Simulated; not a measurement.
# CH₄GeTe: trial inputs and their diagnosis

3 inputs were typed for CH₄GeTe. Each is run as it stands; the log then has to tell whether the result can be used.

Program: an electronic-structure code, Gaussian basis. Level of theory: the settings change from run to run. These are calculated values, not measurements.

### Step 1. The relaxed structure

The structure was relaxed beforehand with PBE0-D4 in a triple-zeta def2 set. Te takes a core potential in def2 sets; no spin-orbit term is included.

SMILES `[CH2]1[GeH2][Te]1`, 7 atoms, charge 0, spin multiplicity 1.

Atoms are counted from 1 here; the program's logs count them from 0.

Bond lengths: C1–Ge2 1.927 Å, C1–Te3 2.211 Å, C1–H4 1.084 Å, C1–H5 1.084 Å, Ge2–Te3 2.512 Å, Ge2–H6 1.528 Å, Ge2–H7 1.528 Å. Angles: Ge2–C1–Te3 74.4°, Ge2–C1–H4 118.4°, Ge2–C1–H5 118.4°, Te3–C1–H4 112.2°, Te3–C1–H5 112.2°, H4–C1–H5 114.4°, C1–Ge2–Te3 58.0°, C1–Ge2–H6 118.1°, C1–Ge2–H7 118.1°, Te3–Ge2–H6 117.7°, Te3–Ge2–H7 117.7°, H6–Ge2–H7 115.3°, C1–Te3–Ge2 47.6°.

Geometry (Å):

```
C    -0.71213   -0.58471   -0.32563
Ge    0.76678    0.38368    0.44217
Te   -0.68655    1.37393   -1.35188
H    -0.49655   -1.40359   -1.00184
H    -1.60518   -0.72135    0.27280
H     0.61217    0.92537    1.86241
H     2.18274   -0.04124    0.05626
```

### Step 2. Try 1

in.yaml

```yaml
crystal:
  periodic: [false, false, false]
  atoms:
    - {symbol: C, position_ang: [-1.566687, -1.286366, -0.716379]}
    - {symbol: Ge, position_ang: [1.686925, 0.844108, 0.972776]}
    - {symbol: Te, position_ang: [-1.510407, 3.022639, -2.974131]}
    - {symbol: H, position_ang: [-1.092399, -3.087898, -2.204040]}
    - {symbol: H, position_ang: [-3.531388, -1.586968, 0.600149]}
    - {symbol: H, position_ang: [1.346781, 2.035825, 4.097305]}
    - {symbol: H, position_ang: [4.802035, -0.090717, 0.123781]}
basis:
  gaussian: {orbitals: def2-mTZVPP, final_grid: {core_spheres: 5, valence_spheres: 4, degree: 11}}
hamiltonian: {xc: {name: SPW92}}
```

Command:

```console
$ dft run in.yaml --threads 2 --pin off --events-out ev --progress --plain --max-ram 4352MiB
```

The program printed:

```text
Functional definition: SPW92
  name "SPW92"
  cite "Dirac, Proc. Camb. Phil. Soc. 26, 376 (1930) doi:10.1017/S0305004100016108"
  cite "Slater, Phys. Rev. 81, 385 (1951) doi:10.1103/PhysRev.81.385"
  cite "Perdew & Wang, Phys. Rev. B 45, 13244 (1992) doi:10.1103/PhysRevB.45.13244"
  exchange = slater_x
  correlation = pw_c
1119 factors; their error is unknown
mean field evaluation 1: about -64702.4092 eV, gradient 1.1e2 eV
mean field evaluation 2: about -64018.6629 eV, gradient 2.2e2 eV
mean field evaluation 4: about -64478.4301 eV, gradient 2.4e2 eV
mean field evaluation 8: about -64781.7240 eV, gradient 5.8e0 eV
mean field evaluation 16: about -64782.3684 eV, gradient 2.6e-1 eV
mean field evaluation 32: about -64782.4161 eV, gradient 1.1e-2 eV
mean field evaluation 64: about -64775.1337 eV, gradient 3.2e1 eV
mean field evaluation 96: about -64782.3395 eV, gradient 1.8e0 eV
mean field evaluation 128: about -64781.1604 eV, gradient 1.6e1 eV
mean field evaluation 160: about -64782.4161 eV, gradient 2.9e-3 eV
mean field -64782.41611427 eV, -2380.7098811005 hartree, gradient 1.3e-6 eV, S^2 0.000000; 10 other end points of the search recorded, 0 dependent functions left out
reference -64782.41616275 eV, -2380.7098828823 hartree; 33, 33 occupied and 78, 78 virtual orbitals, 1119 factors
Total energy: -64782.41616275 eV, -2380.7098828823 hartree
```

Wall time 7 s (2 threads of Arm Neoverse V1, shared host).

Diagnosis: The run converged, but a converged run isn't a right one. The geometry is stretched to more than twice its size. The shortest distance is 2.38 Å (C1–H4), against 1.08 Å in the relaxed molecule. Its energy is no property of the relaxed molecule. Cure: use the relaxed coordinates.

### Step 3. Try 2

in.yaml

```yaml
crystal:
  periodic: [false, false, false]
  atoms:
    - {symbol: C, position_ang: [-0.712131, -0.584712, -0.325627]}
    - {symbol: Ge, position_ang: [0.766784, 0.383685, 0.442171]}
    - {symbol: Te, position_ang: [-0.686548, 1.373927, -1.351878]}
    - {symbol: H, position_ang: [-0.496545, -1.403590, -1.001836]}
    - {symbol: H, position_ang: [-1.605176, -0.721349, 0.272795]}
    - {symbol: H, position_ang: [0.612173, 0.925375, 1.862411]}
    - {symbol: H, position_ang: [2.182743, -0.041235, 0.056264]}
basis:
  gaussian: {orbitals: def2-mTZVPP}
magnetization: {spin_polarized: true, initial_magnetization: 6}
hamiltonian: {xc: {name: PBE0}}
output: {forces: true}
```

The command is unchanged.

The program printed, cut to the lines that bear on the results:

```text
Functional definition: PBE0
  name "PBE0"
  cite "Adamo & Barone, J. Chem. Phys. 110, 6158 (1999) doi:10.1063/1.478522"
  cite "Perdew, Burke & Ernzerhof, Phys. Rev. Lett. 77, 3865 (1996) doi:10.1103/PhysRevLett.77.3865"
  parent pbe
[...]
1131 factors; integrals over basis functions are off by at most 6.3e-4 eV
[...]
mean field -64891.56101341 eV, -2384.7208821631 hartree, gradient 2.7e-5 eV, S^2 12.007971; 4 other end points of the search recorded, 0 dependent functions left out
[...]
reference -64891.56104298 eV, -2384.7208832497 hartree; 36, 30 occupied and 75, 81 virtual orbitals, 1131 factors
Total energy: -64891.56104298 eV, -2384.7208832497 hartree
Atom 0 at    -0.712131    -0.584712    -0.325627 Å, force    -4.725683    -6.142740    -0.820991 eV/Å
Atom 1 at     0.766784     0.383685     0.442171 Å, force     6.478326    -0.106347     5.691037 eV/Å
Atom 2 at    -0.686548     1.373927    -1.351878 Å, force    -2.887691     5.853320    -5.645001 eV/Å
Atom 3 at    -0.496545    -1.403590    -1.001836 Å, force     0.117908    -0.387375    -0.195550 eV/Å
Atom 4 at    -1.605176    -0.721349     0.272795 Å, force    -0.312462    -0.122425     0.299098 eV/Å
Atom 5 at     0.612173     0.925375     1.862411 Å, force     0.127702     0.783126     0.953335 eV/Å
Atom 6 at     2.182743    -0.041235     0.056264 Å, force     1.201899     0.122442    -0.281928 eV/Å
Dipole moment:    -0.450339    -0.019399    -0.381246 e Å
```

It took 8 s on 2 threads of Arm Neoverse V1, shared host.

What is wrong: The run converged, but a converged run isn't a right one. The spin is set far too high for this molecule. It asks for 6 unpaired electrons; the ground state has 0. Its energy belongs to an excited spin state, not the ground state. To mend it, set initial_magnetization back to that of the ground state.

### Step 4. Try 3

in.yaml

```yaml
crystal:
  periodic: [false, false, false]
  atoms:
    - {symbol: C, position_ang: [-0.712131, -0.584712, -0.325627]}
    - {symbol: Ge, position_ang: [0.766784, 0.383685, 0.442171]}
    - {symbol: Te, position_ang: [-0.686548, 1.373927, -1.351878]}
    - {symbol: H, position_ang: [-0.496545, -1.403590, -1.001836]}
    - {symbol: H, position_ang: [-1.605176, -0.721349, 0.272795]}
    - {symbol: H, position_ang: [0.612173, 0.925375, 1.862411]}
    - {symbol: H, position_ang: [2.182743, -0.041235, 0.056264]}
basis:
  gaussian: {orbitals: def2-TZVPD}
total_charge: -1
magnetization: {spin_polarized: true, initial_magnetization: 1}
hamiltonian: {xc: {name: PBE0}, dispersion: d2}
output: {forces: true}
```

Launched as before.

The program printed:

```text
Error: YAML parse error: error: line 15 column 45: hamiltonian.dispersion: `d2` is not `none`, `rvv10`, `d3bj`, `d3bjatm`, `d4` or a map `{method: …, s8: …, a1: …, a2_bohr: …}` (numbers without units, a2 in bohr) or `{method: …, functional: …}`
  --> <input>:15:45
   |
13 | total_charge: -1
14 | magnetization: {spin_polarized: true, initial_magnetization: 1}
15 | hamiltonian: {xc: {name: PBE0}, dispersion: d2}
   |                                             ^ hamiltonian.dispersion: `d2` is not `none`, `rvv10`, `d3bj`, `d3bjatm`, `d4` or a map `{method: …, s8: …, a1: …, a2_bohr: …}` (numbers without units, a2 in bohr) or `{method: …, functional: …}`
16 | output: {forces: true}
   |
```

It took 0.05 s on 2 threads of Arm Neoverse V1, shared host.

**Diagnosis.** Refused before any calculation. d2 isn't among the dispersion terms that the program offers. It also asks for charge -1 and multiplicity 2, another species or state than the molecule above. Fix: name d3bj, d3bjatm, d4 or rvv10, or leave the key out, and set charge and spin to those of the species named.

### Step 5. Summary

| try | level | ended | cause | time |
| --- | --- | --- | --- | --- |
| 1 | SPW92/def2-mTZVPP | converged | the geometry is stretched to more than twice its size | 7 s |
| 2 | PBE0/def2-mTZVPP | converged | the spin is set far too high for this molecule | 8 s |
| 3 | PBE0/def2-TZVPD | refused | d2 isn't among the dispersion terms that the program offers | 0.05 s |

**Reading.** 2 converged, 1 refused. A refusal costs next to no computing time. The dangerous case is the input that converges on a wrong geometry, charge, spin, basis or grid: often only a look at the input shows it.
